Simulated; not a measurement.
**Mo (Im-3m): band structure from a Python script**

Wanted for Mo (Im-3m): a band structure.

Program: an electronic-structure code, driven from Python. Level of theory: DFT PBEsol+D4, plane waves, PAW. These are calculated values, not measurements.

## (1) The structure

The structure is cubic, space group Im-3m (No. 229). Conventional cell: a = 3.147 Å, b = 3.147 Å, c = 3.147 Å, α = 90.00°, β = 90.00°, γ = 90.00°. Mo (site symmetry m-3m) is surrounded by 8 Mo at 2.73 Å.

No structure file is read: the coordinates are typed or built in the script.

## (2) Script

The input, mo.py:

```python
import warnings

import dft
import matplotlib.pyplot as plt
import numpy as np

VDW = "d4"
SMEARING = "cold"
WIDTH_EV = 0.05
EXTRA_BANDS = 8

warnings.simplefilter("ignore", dft.DeckWarning)

vectors = np.array([
    [-1.573415, 1.573415, 1.573415],
    [1.573415, -1.573415, 1.573415],
    [1.573415, 1.573415, -1.573415],
])
system = dft.Lattice.of(vectors).atom("Mo", (0.0, 0.0, 0.0))

path = [
    ("G", (0.0, 0.0, 0.0)),
    ("H", (0.5, -0.5, 0.5)),
    ("N", (0.0, 0.0, 0.5)),
    ("G", (0.0, 0.0, 0.0)),
    ("P", (0.25, 0.25, 0.25)),
    ("H", (0.5, -0.5, 0.5)),
]
setup = (
    system.calculation()
    .functional(dft.Functional.PBESOL, dispersion=VDW)
    .kpoints(17)
    .occupations(SMEARING, width=WIDTH_EV)
    .band_structure([point for _, point in path], intervals=10)
    .scf(extra_bands=EXTRA_BANDS)
)
res = setup.run()
report = res.report

print(f"free energy      {report['free_energy_ev']:.5f} eV")
print(f"per atom         {report['free_energy_ev'] / len(res.lattice.sites):.5f} eV")
print(f"SCF iterations   {report['n_iterations']}  (converged: {report['converged']})")

bands = res.band_structure()
fermi = bands.fermi_energy_ev
print(f"zero of the bands: {fermi:.3f} eV, the Fermi level found on the SCF mesh")
reciprocal = 2 * np.pi * np.linalg.inv(res.lattice.cell_ang).T
steps = np.linalg.norm(np.diff(bands.kpoints_frac @ reciprocal, axis=0), axis=1)
distance = np.concatenate([[0], np.cumsum(steps)])
fig, ax = plt.subplots(figsize=(5, 4))
for channel, colour in zip(bands.channels, ("C0", "C3")):
    ax.plot(distance, channel.eigenvalues_ev - fermi, colour, lw=1)
ax.set_xticks(distance[::10], [label for label, _ in path])
ax.set(ylim=(-4, 4), ylabel="E - E_F (eV)", xlim=(0, distance[-1]))
ax.grid(axis="x")
fig.savefig("bands.png", dpi=100)
first = bands.channels[0].eigenvalues_ev - fermi
near = np.argsort(np.abs(first.mean(axis=0)))[:4]
for band in sorted(near):
    print(f"band {band + 1}: {first[:, band].min():.3f} to {first[:, band].max():.3f} eV")
```

## (3) What the engine is handed

The engine receives this input:

```yaml
crystal:
  lattice:
    - [-1.573415, 1.573415, 1.573415]
    - [1.573415, -1.573415, 1.573415]
    - [1.573415, 1.573415, -1.573415]
  atoms:
    - { symbol: Mo, position: [0.0, 0.0, 0.0] }
kpoints:
  mp_grid:
    grid: [17, 17, 17]
  band_path:
    path:
      - [0.0, 0.0, 0.0]
      - [0.5, -0.5, 0.5]
      - [0.0, 0.0, 0.5]
      - [0.0, 0.0, 0.0]
      - [0.25, 0.25, 0.25]
      - [0.5, -0.5, 0.5]
    npoints: 10
hamiltonian:
  xc: pbesol
  dispersion: d4
scf:
  n_extra_bands: 8
  occupations:
    method: cold
    width: 0.05
```

## (4) The run

Started as:

```sh
python mo.py
```

Log:

```text
free energy      -4897.82610 eV
per atom         -4897.82610 eV
SCF iterations   5  (converged: True)
zero of the bands: 21.103 eV, the Fermi level found on the SCF mesh
band 6: -5.542 to -1.379 eV
band 7: -3.111 to 3.965 eV
band 8: -1.429 to 3.965 eV
band 9: -0.541 to 4.569 eV
```

It took 3.2 s on 1 thread of AMD EPYC 7R43 (Zen 3), shared host; peak memory 0.41 GiB.

## (5) What the engine kept of the run

The report of the run holds:

```
                                                                  item        value
                                                     SCF cycles in all            5
                                                       k-points solved          165
                                                           plane waves          321
                                                                 bands           15
                                                     valence electrons           14
                                                      free energy (eV)  -4897.82610
                                                      Fermi level (eV)       21.103
lowest empty less highest filled level on the mesh, by band count (eV)       -5.159
```

## (6) Bands along the path

The run's results hold a band table, bands.tsv.

From bands.tsv, the levels nearest the Fermi level at the path's corners, in eV from the Fermi level:

```tsv
point	band 4	band 5	band 6	band 7	band 8	band 9	band 10	band 11
Γ	-34.53	-7.34	-1.43	-1.43	-1.43	1.59	1.59	14.62
H	-35.51	-5.54	-5.54	3.96	3.96	3.96	8.98	8.98
N	-34.54	-5.42	-3.48	1.56	1.63	2.26	4.74	11.60
Γ	-34.53	-7.34	-1.43	-1.43	-1.43	1.59	1.59	14.62
P	-35.25	-2.69	-2.69	-2.69	2.39	2.39	9.47	11.52
H	-35.51	-5.54	-5.54	3.96	3.96	3.96	8.98	8.98
```

## (7) Results

| quantity | value |
| --- | --- |
| free energy | -4897.8261 eV |
| bands on the path | cross the Fermi level |

**Reading.** The path shows bands through the Fermi level: a metal at this level of theory. What to keep in mind:
- Levels are Kohn-Sham eigenvalues on this mesh, without spin-orbit coupling.
